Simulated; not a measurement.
# Be3N2: what a guessed cell relaxes into, part 2 of 3

Where does this trial cell of Be3N2 go when cell and atoms are let free?

DFT PBE, scalar-relativistic, plane waves, PAW. The steps go on from the part before.

## Step 4: Coarse relaxation

Contents of input.yaml:

```yaml
crystal:
  lattice:
    - [4.26909575, 0.0, 0.0]
    - [-2.13454788, 3.69714537, 0.0]
    - [0.0, 0.0, 2.22762179]
  atoms:
    - { symbol: Be, position: [0.5, 0.5, 0.0] }
    - { symbol: Be, position: [0.0, 0.5, 0.0] }
    - { symbol: Be, position: [0.5, 0.0, 0.0] }
    - { symbol: "N", position: [0.33333333, 0.66666667, 0.5] }
    - { symbol: "N", position: [0.66666667, 0.33333333, 0.5] }
basis:
  ecutwfc: 420
kpoints:
  mp_grid: { grid: [6, 6, 8] }
hamiltonian:
  xc: pbe
scf:
  occupations: { method: gaussian, width: 0.1 }
  lower_state_search: "off"
output:
  forces: true
  stress: true
  eigenvalues: true
relax:
  adjacent_minimum: "off"
  f_tol: 0.04
  max_steps: 70
  cell: { stress_tol: 0.4 }
```

Launch:

```bash
$ dft run input.yaml --threads 1 --pin off --max-ram 2048MiB --backend cpu --events-out ev --progress --plain --runs-dir out
```

The program printed:

```text
Warning: RAYON_NUM_THREADS=1 ignored (pool sized by the plan → 1); use --threads N
Engine: dft, x86_64-unknown-linux-gnu
Pseudopotentials: kind: paw
Pseudopotential: Be, paw, valence charge 2, recommended cutoff 420 eV (normal), Be.paw
Pseudopotential: N, paw, valence charge 5, recommended cutoff 420 eV (normal), N.paw
Functional definition: PBE
  parameter kappa = 0.804
  parameter beta = 0.06672455060314922
  exchange = pbe_x(kappa = kappa, mu = beta*pi^2/3)
  correlation = pbe_c(beta = beta)
Crystal: 5 atoms, lattice volume = 35.160 Å³
Basis set: ecut = 420 eV, 685 PW (Γ), exchange–correlation on 60×60×30 points (8 copies of the dense FFT grid, shifted against one another)
Bands: 13, of which v1, the nominal top of the filled ones, is band 8 counted from 1 (7 counted from 0)
Symmetry: 24 space group operations
Space group: P6/mmm (ITA 191), of the structure as read, at distance tolerance 3.3e-5 Å
k-points: 35 of 288
Non-local potential: Be, projectors of the file, l = 0: 2, l = 1: 2, l = 2: 1
Non-local potential: N, projectors of the file, l = 0: 2, l = 1: 2, l = 2: 1
PAW form: soft (Blöchl's): semilocal exchange-correlation on the pseudo side does not see the compensation charge
PAW one-centre angular grid: Be, 110 points (default); XC on 64 Gauss nodes
PAW one-centre angular grid: N, 110 points (default); XC on 64 Gauss nodes
Initial density: superposition of atomic densities (neutral atoms: chi_scale 0, normalization atom), corrected by the library's trained network
Initial wavefunctions: pseudopotential atomic-orbital guess
Functional: x = pbe(κ = 0.804, μ = 0.2195149727645171), c = pbe(β = 0.06672455060314922)
SCF iter   1: F=—  HF=-1046.619352 eV  |F-HF|=—  |Δ(HF+E_count)|=         —  Δρ=8.24e-3  dr2=5.33e-2  ethr=1.77e-3  ⟨swp⟩=5.7  Hψ=2978  notcnv=0
preconditioner: auto → none  [metal: Δε(μ)=0.041 eV  Ē_g=14.634 eV  σ=0.100 eV  W_gap=0.23  n_scr=6 (ndim 8)  ℏωp=25.0 eV  f_vac=0.001  D(μ)=0.95/eV (n_scr^D=6)  sad-step TF]
SCF iter   2: F=—  HF=-1046.616028 eV  |F-HF|=—  |Δ(HF+E_count)|=   3.32e-3  Δρ=6.42e-3  dr2=3.41e-2  ethr=3.33e-4  ⟨swp⟩=1.0  Hψ=735  notcnv=0
SCF iter   3: F=—  HF=-1046.611552 eV  |F-HF|=—  |Δ(HF+E_count)|=   4.48e-3  Δρ=3.02e-3  dr2=7.00e-3  ethr=2.13e-4  ⟨swp⟩=1.0  Hψ=430  notcnv=0
SCF iter   4: F=—  HF=-1046.611123 eV  |F-HF|=—  |Δ(HF+E_count)|=   4.28e-4  Δρ=3.79e-4  dr2=4.01e-5  ethr=4.37e-5  ⟨swp⟩=2.7  Hψ=697  notcnv=0
SCF iter   5: F=—  HF=-1046.611310 eV  |F-HF|=—  |Δ(HF+E_count)|=   1.87e-4  Δρ=9.32e-5  dr2=2.39e-6  ethr=2.51e-7  ⟨swp⟩=2.5  Hψ=719  notcnv=0
SCF iter   6: F=-1046.611312 eV  HF=-1046.611312 eV  |F-HF|=1.97e-9  |Δ(HF+E_count)|=   2.06e-6  Δρ=5.52e-6  dr2=1.26e-8  ethr=6.25e-10  ⟨swp⟩=7.1  Hψ=2708  notcnv=0
SCF 1 converged in 6 iterations: F = -1046.611312 eV  dr2 = 1.26e-8
relax step   1: F+E_penalty+E_count = -1046.61131226 eV  Δ(F+E_penalty+E_count) = +0.000e0 eV  max|allowed force component| = 2.961e-16 eV/Å  Δτ_max = 0.0000 Å  P = +55.593 GPa  Ω = 35.160 Å³  (6 SCF iters, dr2 threshold 1.00e-7 eV, accepted)
Crystal: 5 atoms, lattice volume = 37.953 Å³
Basis set: ecut = 420 eV, 745 PW (Γ), exchange–correlation on 60×60×30 points (8 copies of the dense FFT grid, shifted against one another)
Initial density: handed on by an earlier stage of this run
Initial wavefunctions: those handed on with the density
iter 1 solved again at ethr=2.09e-3 eV; its pass at ethr=3.10e-3 eV (dr2=3.34e-1 eV) is discarded
SCF iter   1: F=—  HF=-1047.573267 eV  |F-HF|=—  |Δ(HF+E_count)|=         —  Δρ=2.56e-2  dr2=3.29e-1  ethr=2.09e-3  ⟨swp⟩=1.0  Hψ=3512  notcnv=0
preconditioner: auto → none  [insulator: Δε(μ)=0.145 eV  Ē_g=13.685 eV  σ=0.100 eV  W_gap=0.57  n_scr=6 (ndim 8)  ℏωp=24.1 eV  f_vac=0.042  D(μ)=0.24/eV (n_scr^D=0)  ε∞_Penn≈4.1]
SCF iter   2: F=—  HF=-1047.527383 eV  |F-HF|=—  |Δ(HF+E_count)|=   4.59e-2  Δρ=1.89e-2  dr2=1.32e-1  ethr=2.06e-3  ⟨swp⟩=2.0  Hψ=876  notcnv=0
preconditioner: auto → LDOS  [insulator: Δε(μ)=0.239 eV  Ē_g=14.032 eV  σ=0.100 eV  W_gap=0.73  n_scr=6 (ndim 8)  ℏωp=24.1 eV  f_vac=0.022  D(μ)=0.66/eV (n_scr^D=6)  ε∞_Penn≈4.0  β→1.0]
SCF iter   3: F=—  HF=-1047.492362 eV  |F-HF|=—  |Δ(HF+E_count)|=   3.50e-2  Δρ=1.10e-3  dr2=5.42e-4  ethr=8.26e-4  ⟨swp⟩=2.6  Hψ=946  notcnv=0  defer=16
SCF iter   4: F=—  HF=-1047.492522 eV  |F-HF|=—  |Δ(HF+E_count)|=   1.60e-4  Δρ=3.15e-4  dr2=2.83e-5  ethr=3.39e-6  ⟨swp⟩=2.3  Hψ=704  notcnv=0  defer=16
SCF iter   5: F=—  HF=-1047.492908 eV  |F-HF|=—  |Δ(HF+E_count)|=   3.86e-4  Δρ=5.76e-5  dr2=1.20e-6  ethr=1.77e-7  ⟨swp⟩=2.4  Hψ=697  notcnv=0  defer=16
SCF iter   6: F=-1047.492910 eV  HF=-1047.492910 eV  |F-HF|=1.19e-7  |Δ(HF+E_count)|=   1.93e-6  Δρ=2.07e-5  dr2=2.47e-7  ethr=3.12e-9  ⟨swp⟩=7.6  Hψ=2363  notcnv=0
SCF 2 converged in 6 iterations: F = -1047.492910 eV  dr2 = 2.47e-7
relax step   2: F+E_penalty+E_count = -1047.49291007 eV  Δ(F+E_penalty+E_count) = -8.816e-1 eV  max|allowed force component| = 2.591e-16 eV/Å  Δτ_max = 0.0000 Å  P = +29.486 GPa  Ω = 37.953 Å³  energy of the carried Pulay correction = -8.273e-3 eV  (6 SCF iters, dr2 threshold 5.00e-7 eV, accepted)
Crystal: 5 atoms, lattice volume = 42.443 Å³
Basis set: ecut = 420 eV, 819 PW (Γ), exchange–correlation on 60×60×30 points (8 copies of the dense FFT grid, shifted against one another)
SCF iter   1: F=—  HF=-1048.042682 eV  |F-HF|=—  |Δ(HF+E_count)|=         —  Δρ=2.91e-2  dr2=5.27e-1  ethr=3.10e-3  ⟨swp⟩=6.0  Hψ=2698  notcnv=0
preconditioner: auto → none  [insulator: Δε(μ)=0.187 eV  Ē_g=12.762 eV  σ=0.100 eV  W_gap=0.71  n_scr=6 (ndim 8)  ℏωp=22.8 eV  f_vac=0.080  D(μ)=0.49/eV (n_scr^D=0)  ε∞_Penn≈4.2]
SCF iter   2: F=—  HF=-1047.985778 eV  |F-HF|=—  |Δ(HF+E_count)|=   5.69e-2  Δρ=2.37e-2  dr2=2.30e-1  ethr=3.10e-3  ⟨swp⟩=2.4  Hψ=1096  notcnv=0  defer=27
SCF iter   3: F=—  HF=-1047.927488 eV  |F-HF|=—  |Δ(HF+E_count)|=   5.83e-2  Δρ=2.53e-3  dr2=3.44e-3  ethr=1.44e-3  ⟨swp⟩=2.3  Hψ=794  notcnv=0  defer=27
SCF iter   4: F=—  HF=-1047.927369 eV  |F-HF|=—  |Δ(HF+E_count)|=   1.19e-4  Δρ=7.22e-4  dr2=3.22e-4  ethr=2.15e-5  ⟨swp⟩=2.5  Hψ=779  notcnv=0  defer=26
SCF iter   5: F=—  HF=-1047.927646 eV  |F-HF|=—  |Δ(HF+E_count)|=   2.77e-4  Δρ=1.18e-4  dr2=5.23e-6  ethr=2.01e-6  ⟨swp⟩=2.4  Hψ=717  notcnv=0  defer=26
SCF iter   6: F=-1047.927649 eV  HF=-1047.927649 eV  |F-HF|=6.12e-8  |Δ(HF+E_count)|=   2.59e-6  Δρ=1.14e-5  dr2=5.34e-8  ethr=3.12e-9  ⟨swp⟩=8.7  Hψ=2531  notcnv=0
SCF 3 converged in 6 iterations: F = -1047.927649 eV  dr2 = 5.34e-8
relax step   3: F+E_penalty+E_count = -1047.92764863 eV  Δ(F+E_penalty+E_count) = -4.347e-1 eV  max|allowed force component| = 2.290e-16 eV/Å  Δτ_max = 0.0000 Å  P = +4.888 GPa  Ω = 42.443 Å³  energy of the carried Pulay correction = -2.049e-2 eV  (6 SCF iters, dr2 threshold 5.00e-7 eV, accepted)
Crystal: 5 atoms, lattice volume = 43.416 Å³
Basis set: ecut = 420 eV, 867 PW (Γ), exchange–correlation on 60×60×30 points (8 copies of the dense FFT grid, shifted against one another)
iter 1 solved again at ethr=1.18e-4 eV; its pass at ethr=3.10e-3 eV (dr2=1.89e-2 eV) is discarded
SCF iter   1: F=—  HF=-1047.946311 eV  |F-HF|=—  |Δ(HF+E_count)|=         —  Δρ=5.45e-3  dr2=1.86e-2  ethr=1.18e-4  ⟨swp⟩=1.0  Hψ=3001  notcnv=0
preconditioner: auto → LDOS  [metal: Δε(μ)=0.081 eV  Ē_g=12.771 eV  σ=0.100 eV  W_gap=0.41  n_scr=6 (ndim 8)  ℏωp=22.5 eV  f_vac=0.049  D(μ)=0.80/eV (n_scr^D=6)  β→1.0]
SCF iter   2: F=—  HF=-1047.943465 eV  |F-HF|=—  |Δ(HF+E_count)|=   2.85e-3  Δρ=4.82e-3  dr2=9.22e-3  ethr=1.16e-4  ⟨swp⟩=2.0  Hψ=812  notcnv=0
SCF iter   3: F=—  HF=-1047.941736 eV  |F-HF|=—  |Δ(HF+E_count)|=   1.73e-3  Δρ=6.51e-4  dr2=2.74e-4  ethr=5.76e-5  ⟨swp⟩=2.2  Hψ=693  notcnv=0
SCF iter   4: F=—  HF=-1047.942024 eV  |F-HF|=—  |Δ(HF+E_count)|=   2.88e-4  Δρ=1.21e-4  dr2=1.15e-5  ethr=1.71e-6  ⟨swp⟩=2.7  Hψ=734  notcnv=0
SCF iter   5: F=-1047.942044 eV  HF=-1047.942043 eV  |F-HF|=5.36e-7  |Δ(HF+E_count)|=   1.95e-5  Δρ=1.72e-5  dr2=1.36e-7  ethr=3.12e-9  ⟨swp⟩=4.9  Hψ=2588  notcnv=0
SCF 4 converged in 5 iterations: F = -1047.942044 eV  dr2 = 1.36e-7
relax step   4: F+E_penalty+E_count = -1047.94204385 eV  Δ(F+E_penalty+E_count) = -1.440e-2 eV  max|allowed force component| = 7.772e-16 eV/Å  Δτ_max = 0.0000 Å  P = +0.579 GPa  Ω = 43.416 Å³  energy of the carried Pulay correction = -2.295e-2 eV  (5 SCF iters, dr2 threshold 5.00e-7 eV, accepted)
Crystal: 5 atoms, lattice volume = 43.565 Å³
iter 1 solved again at ethr=2.18e-6 eV; its pass at ethr=3.10e-3 eV (dr2=3.49e-4 eV) is discarded
SCF iter   1: F=—  HF=-1047.941776 eV  |F-HF|=—  |Δ(HF+E_count)|=         —  Δρ=7.14e-4  dr2=3.39e-4  ethr=2.18e-6  ⟨swp⟩=1.0  Hψ=2722  notcnv=0
preconditioner: auto → LDOS  [insulator: Δε(μ)=0.170 eV  Ē_g=12.791 eV  σ=0.100 eV  W_gap=0.61  n_scr=6 (ndim 8)  ℏωp=22.5 eV  f_vac=0.042  D(μ)=0.66/eV (n_scr^D=6)  ε∞_Penn≈4.1  β→1.0]
SCF iter   2: F=—  HF=-1047.942009 eV  |F-HF|=—  |Δ(HF+E_count)|=   2.33e-4  Δρ=8.17e-4  dr2=2.82e-4  ethr=2.12e-6  ⟨swp⟩=2.0  Hψ=722  notcnv=0
SCF iter   3: F=—  HF=-1047.941947 eV  |F-HF|=—  |Δ(HF+E_count)|=   6.17e-5  Δρ=8.51e-5  dr2=5.83e-6  ethr=1.76e-6  ⟨swp⟩=2.3  Hψ=708  notcnv=0
SCF iter   4: F=-1047.941950 eV  HF=-1047.941949 eV  |F-HF|=4.76e-7  |Δ(HF+E_count)|=   1.78e-6  Δρ=1.83e-5  dr2=2.61e-7  ethr=3.12e-9  ⟨swp⟩=3.5  Hψ=2076  notcnv=0
SCF 5 converged in 4 iterations: F = -1047.941950 eV  dr2 = 2.61e-7
relax step   5: F+E_penalty+E_count = -1047.94194960 eV  Δ(F+E_penalty+E_count) = +9.424e-5 eV  max|allowed force component| = 2.961e-16 eV/Å  Δτ_max = 0.0000 Å  P = +0.007 GPa  Ω = 43.565 Å³  energy of the carried Pulay correction = -2.332e-2 eV  (4 SCF iters, dr2 threshold 5.00e-7 eV, accepted)
Basis set: ecut = 420 eV, 867 PW (Γ), exchange–correlation on 64×64×36 points (8 copies of the dense FFT grid, shifted against one another)
Initial wavefunctions: pseudopotential atomic-orbital guess (no wavefunctions were taken with the density)
iter 1 solved again at ethr=3.85e-6 eV; its pass at ethr=3.10e-3 eV (dr2=6.15e-4 eV) is discarded
SCF iter   1: F=—  HF=-1048.015689 eV  |F-HF|=—  |Δ(HF+E_count)|=         —  Δρ=2.19e-3  dr2=4.40e-4  ethr=3.85e-6  ⟨swp⟩=2.0  Hψ=3870  notcnv=0
preconditioner: auto → LDOS  [insulator: Δε(μ)=0.196 eV  Ē_g=12.799 eV  σ=0.100 eV  W_gap=0.64  n_scr=6 (ndim 8)  ℏωp=22.5 eV  f_vac=0.042  D(μ)=0.66/eV (n_scr^D=6)  ε∞_Penn≈4.1  β→1.0]
SCF iter   2: F=—  HF=-1048.016587 eV  |F-HF|=—  |Δ(HF+E_count)|=   8.99e-4  Δρ=1.18e-3  dr2=5.39e-4  ethr=2.75e-6  ⟨swp⟩=2.0  Hψ=736  notcnv=0
SCF iter   3: F=—  HF=-1048.016447 eV  |F-HF|=—  |Δ(HF+E_count)|=   1.40e-4  Δρ=2.51e-4  dr2=1.73e-5  ethr=2.75e-6  ⟨swp⟩=2.0  Hψ=689  notcnv=0
SCF iter   4: F=—  HF=-1048.016417 eV  |F-HF|=—  |Δ(HF+E_count)|=   3.05e-5  Δρ=3.10e-5  dr2=2.04e-7  ethr=1.08e-7  ⟨swp⟩=2.7  Hψ=756  notcnv=0
SCF iter   5: F=—  HF=-1048.016417 eV  |F-HF|=—  |Δ(HF+E_count)|=   6.45e-7  Δρ=2.17e-6  dr2=1.13e-9  ethr=2.00e-11  ⟨swp⟩=4.2  Hψ=2173  notcnv=0
SCF iter   6: F=-1048.016417 eV  HF=-1048.016417 eV  |F-HF|=1.25e-10  |Δ(HF+E_count)|=   2.11e-9  Δρ=2.92e-7  dr2=5.95e-11  ethr=7.06e-12  ⟨swp⟩=2.0  Hψ=1479  notcnv=0
SCF 6 converged in 6 iterations: F = -1048.016417 eV  dr2 = 5.95e-11
relax step   6: F+E_penalty+E_count = -1048.01641724 eV  Δ(F+E_penalty+E_count) = -7.447e-2 eV  max|allowed force component| = 3.257e-16 eV/Å  Δτ_max = 0.0000 Å  P = +2.163 GPa  Ω = 43.565 Å³  stress off target by 2.50e0 GPa  SCF on the basis re-selected at this cell (its energy is not comparable with the rows above)  (6 SCF iters)
basis re-selected at this cell: Δ(F+E_penalty+E_count) = -7.447e-2 eV, ΔP = +2.156 GPa vs the last step (what re-selecting the basis moved, of the pressure what is left beyond the Pulay correction that the steps carried, after the strain that the cell walked since its last selection, with what the two solves' SCF thresholds leave and, on support functions, any second-order correction that the steps lacked; it is no measure of the basis error at this ecutwfc). The dense FFT grid was sized anew with the basis: this SCF ran on 32×32×18 points, the steps before it on 30×30×15, so part of this shift can come from that change (see relax.cell in the input reference). This SCF's stress stands 2.50e0 GPa from its target on what of the cell is left free (relax.cell.stress_tol is 4.00e-1 GPa) and its largest allowed force component is 3.26e-16 eV/Å (relax.f_tol is 4.00e-2 eV/Å): not within both, so this SCF does not close the relaxation
Crystal: 5 atoms, lattice volume = 44.145 Å³
iter 1 solved again at ethr=3.31e-5 eV; its pass at ethr=3.10e-3 eV (dr2=5.30e-3 eV) is discarded
SCF iter   1: F=—  HF=-1048.020112 eV  |F-HF|=—  |Δ(HF+E_count)|=         —  Δρ=2.76e-3  dr2=5.10e-3  ethr=3.31e-5  ⟨swp⟩=1.0  Hψ=2800  notcnv=0
preconditioner: auto → LDOS  [metal: Δε(μ)=0.033 eV  Ē_g=12.668 eV  σ=0.100 eV  W_gap=0.18  n_scr=6 (ndim 8)  ℏωp=22.4 eV  f_vac=0.047  D(μ)=0.66/eV (n_scr^D=6)  β→1.0]
SCF iter   2: F=—  HF=-1048.019955 eV  |F-HF|=—  |Δ(HF+E_count)|=   1.58e-4  Δρ=3.42e-3  dr2=5.04e-3  ethr=3.18e-5  ⟨swp⟩=2.0  Hψ=722  notcnv=0
SCF iter   3: F=—  HF=-1048.018834 eV  |F-HF|=—  |Δ(HF+E_count)|=   1.12e-3  Δρ=2.46e-4  dr2=5.64e-5  ethr=3.15e-5  ⟨swp⟩=2.5  Hψ=704  notcnv=0
SCF iter   4: F=—  HF=-1048.018830 eV  |F-HF|=—  |Δ(HF+E_count)|=   4.05e-6  Δρ=6.09e-5  dr2=2.50e-6  ethr=3.52e-7  ⟨swp⟩=2.5  Hψ=711  notcnv=0
SCF iter   5: F=-1048.018837 eV  HF=-1048.018837 eV  |F-HF|=1.53e-7  |Δ(HF+E_count)|=   6.83e-6  Δρ=9.27e-6  dr2=4.35e-8  ethr=3.12e-9  ⟨swp⟩=7.1  Hψ=2433  notcnv=0
SCF 7 converged in 5 iterations: F = -1048.018837 eV  dr2 = 4.35e-8
relax step   7: F+E_penalty+E_count = -1048.01883669 eV  Δ(F+E_penalty+E_count) = -2.419e-3 eV  max|allowed force component| = 3.923e-16 eV/Å  Δτ_max = 0.0000 Å  P = +0.140 GPa  Ω = 44.145 Å³  energy of the carried Pulay correction = -1.655e-3 eV  (5 SCF iters, dr2 threshold 5.00e-7 eV, accepted)
iter 1 solved again at ethr=1.86e-7 eV; its pass at ethr=3.10e-3 eV (dr2=2.98e-5 eV) is discarded
SCF iter   1: F=—  HF=-1048.020662 eV  |F-HF|=—  |Δ(HF+E_count)|=         —  Δρ=8.22e-5  dr2=5.27e-7  ethr=1.86e-7  ⟨swp⟩=3.0  Hψ=4143  notcnv=0
preconditioner: auto → LDOS  [insulator: Δε(μ)=0.178 eV  Ē_g=12.695 eV  σ=0.100 eV  W_gap=0.52  n_scr=6 (ndim 8)  ℏωp=22.4 eV  f_vac=0.044  D(μ)=0.66/eV (n_scr^D=6)  ε∞_Penn≈4.1  β→1.0]
SCF iter   2: F=—  HF=-1048.020630 eV  |F-HF|=—  |Δ(HF+E_count)|=   3.20e-5  Δρ=3.91e-5  dr2=6.22e-7  ethr=3.29e-9  ⟨swp⟩=2.0  Hψ=739  notcnv=0
SCF iter   3: F=—  HF=-1048.020630 eV  |F-HF|=—  |Δ(HF+E_count)|=   1.45e-7  Δρ=9.39e-6  dr2=2.74e-8  ethr=3.29e-9  ⟨swp⟩=2.0  Hψ=692  notcnv=0
SCF iter   4: F=-1048.020630 eV  HF=-1048.020630 eV  |F-HF|=3.10e-9  |Δ(HF+E_count)|=   1.36e-8  Δρ=1.50e-6  dr2=1.13e-9  ethr=2.00e-11  ⟨swp⟩=3.1  Hψ=1837  notcnv=0
SCF 8 converged in 4 iterations: F = -1048.020630 eV  dr2 = 1.13e-9
relax step   8: F+E_penalty+E_count = -1048.02063032 eV  Δ(F+E_penalty+E_count) = -1.794e-3 eV  max|allowed force component| = 4.293e-16 eV/Å  Δτ_max = 0.0000 Å  P = +0.154 GPa  Ω = 44.145 Å³  stress off target by 1.58e-1 GPa  SCF on the basis re-selected at this cell (its energy is not comparable with the rows above)  (4 SCF iters)
basis re-selected at this cell: Δ(F+E_penalty+E_count) = -1.794e-3 eV, ΔP = +0.014 GPa vs the last step (what re-selecting the basis moved, of the pressure what is left beyond the Pulay correction that the steps carried, after the strain that the cell walked since its last selection, with what the two solves' SCF thresholds leave and, on support functions, any second-order correction that the steps lacked; it is no measure of the basis error at this ecutwfc). This SCF's stress stands 1.58e-1 GPa from its target on what of the cell is left free (relax.cell.stress_tol is 4.00e-1 GPa) and its largest allowed force component is 4.29e-16 eV/Å (relax.f_tol is 4.00e-2 eV/Å): within both
SCF converged after 4 iterations
Free energy (F): -1048.020630 eV
Harris-Foulkes:  -1048.020630 eV  (|F-HF|=3.10e-9)
Internal energy: -1048.017329 eV  (E = F + TS)
E sigma→0 (E₀):  -1048.018980 eV
Entropy (-TS):   -0.003301 eV (-0.660 meV/atom)
Fermi energy:    7.214876 eV
--- Per-component energies (eV) ---
  E_band       = -3.133891
  E_kinetic    = 328.135735
  E_local      = -626.290246  (includes V_loc(G=0)·N_el)
  E_nonlocal   = 104.306465
  E_hartree    = 224.789579
  E_xc         = -180.364186
  E_vxc        = -216.378661  (∫ρ·V_xc dr)
  E_paw        = -433.185690  (= ΣΔE_a)
  E_vpaw       = -42.486723  (= ΣTr[D̂ρ^β])
  E_aug_tail   = 0.000200  (compensation charges beyond the density's cutoff)
  E_ewald      = -465.409186
  E_smearing   = -0.003301  (= −TS)
  E_closure    = 0.000000  (closes the sum)
  Σ components = -1048.020630   (vs F -1048.020630, Δ=0.00e0)
--- Forces (eV/Å), atoms counted from 1 ---
  atom   1  Be    -0.00000000     0.00000000     0.00000000
  atom   2  Be    -0.00000000     0.00000000     0.00000000
  atom   3  Be     0.00000000     0.00000000     0.00000000
  atom   4  N     -0.00000000     0.00000000     0.00000000
  atom   5  N      0.00000000    -0.00000000    -0.00000000
  max |Σ_I F_I| component: 7.40e-17 eV/Å
--- Stress (GPa, compression-positive) ---
        0.158388       0.000000      -0.000000
        0.000000       0.158388       0.000000
       -0.000000       0.000000       0.145342
  P = ⅓ Tr σ = 0.1540 GPa (1.540 kbar)
--- Band table (eV; the first three rows and the last of 35) ---
  k-point 0: bands = ["-10.3574", "-8.5328", "0.7694", "0.7694", "2.0953", "2.0953", "5.4724", "7.2194", "7.4323", "11.5227", "11.5227", "16.7273", "18.3814"]
  k-point 1: bands = ["-10.1338", "-8.2435", "0.8727", "0.8727", "2.4235", "2.4235", "4.1246", "5.8904", "7.7251", "11.5946", "11.5946", "17.7882", "17.7882"]
  k-point 2: bands = ["-9.5085", "-7.4041", "1.1369", "1.1369", "1.6338", "2.9862", "3.3758", "3.3758", "8.8579", "11.4803", "11.4803", "15.6392", "15.6392"]
  k-point 34: bands = ["-7.0448", "-7.0448", "-1.2419", "-1.2419", "0.9835", "3.9541", "3.9541", "6.8359", "7.0272", "10.9695", "10.9695", "14.2626", "16.9221"]
--- Relaxed structure (6 steps of the walk, 6 accepted, 2 SCFs on fresh bases) ---
  F+E_penalty+E_count = -1048.02063032 eV   max|allowed force component| = 4.293e-16 eV/Å   (the final SCF, on the basis selected at the relaxed cell)
  cell:  # Å, volume = 44.1450 Å³
    - [4.567537393357687, 3.088556737363069e-9, 8.907177518445211e-27]
    - [-2.2837686993536117, 3.9556034138388343, 1.1407677498374325e-17]
    - [3.4922290064248992e-34, 6.873408652640341e-18, 2.443355374806054]
  atoms:
    - { symbol: Be, position: [0.5000000000000001, 0.5, 3.851859888774472e-34] }
    - { symbol: Be, position: [5.551115123125783e-17, 0.5000000000000001, 0.0] }
    - { symbol: Be, position: [0.5, -3.1672540241814575e-45, 3.60236930581554e-37] }
    - { symbol: N, position: [0.3333333333333334, 0.6666666666666666, 0.5000000000000001] }
    - { symbol: N, position: [0.6666666666666667, 0.33333333333333337, 0.5000000000000001] }
```

It took 12 s on 1 thread of Intel Xeon Platinum 8259CL at 2.50GHz (Skylake/Cascade Lake), shared host; peak memory 0.35 GiB.

Step by step:

| step | energy from step 1 (eV/cell) | largest force component (eV/Å) | pressure (GPa) | volume (Å³) |
| --- | --- | --- | --- | --- |
| 1 | 0.0000 | 0.0000 | 55.59 | 35.16 |
| 2 | -0.8816 | 0.0000 | 29.49 | 37.95 |
| 3 | -1.3163 | 0.0000 | 4.89 | 42.44 |
| 4 | -1.3307 | 0.0000 | 0.58 | 43.42 |
| 5 | -1.3306 | 0.0000 | 0.01 | 43.57 |
| 6 | -1.4051 | 0.0000 | 2.16 | 43.57 |
| 7 | -1.4075 | 0.0000 | 0.14 | 44.14 |
| 8 | -1.4093 | 0.0000 | 0.15 | 44.14 |

Step 1 is the start. Steps 6, 8 each repeat the geometry before them on a plane-wave basis chosen anew, so the energy can jump there without any move.

|  | before | after | change |
| --- | --- | --- | --- |
| a (Å) | 4.269 | 4.568 | +7.0 % |
| b (Å) | 4.269 | 4.568 | +7.0 % |
| c (Å) | 2.228 | 2.443 | +9.7 % |
| volume (Å³/atom) | 7.03 | 8.83 | +25.6 % |
| shortest distance (Å) | 1.661 | 1.798 | +8.2 % |
| space group (0.01 Å) | P6/mmm | P6/mmm | same |

Forces and stress were held to the start's 24 operations: a distortion of lower symmetry was not tested.

(Part 2 of 3 ends here.)
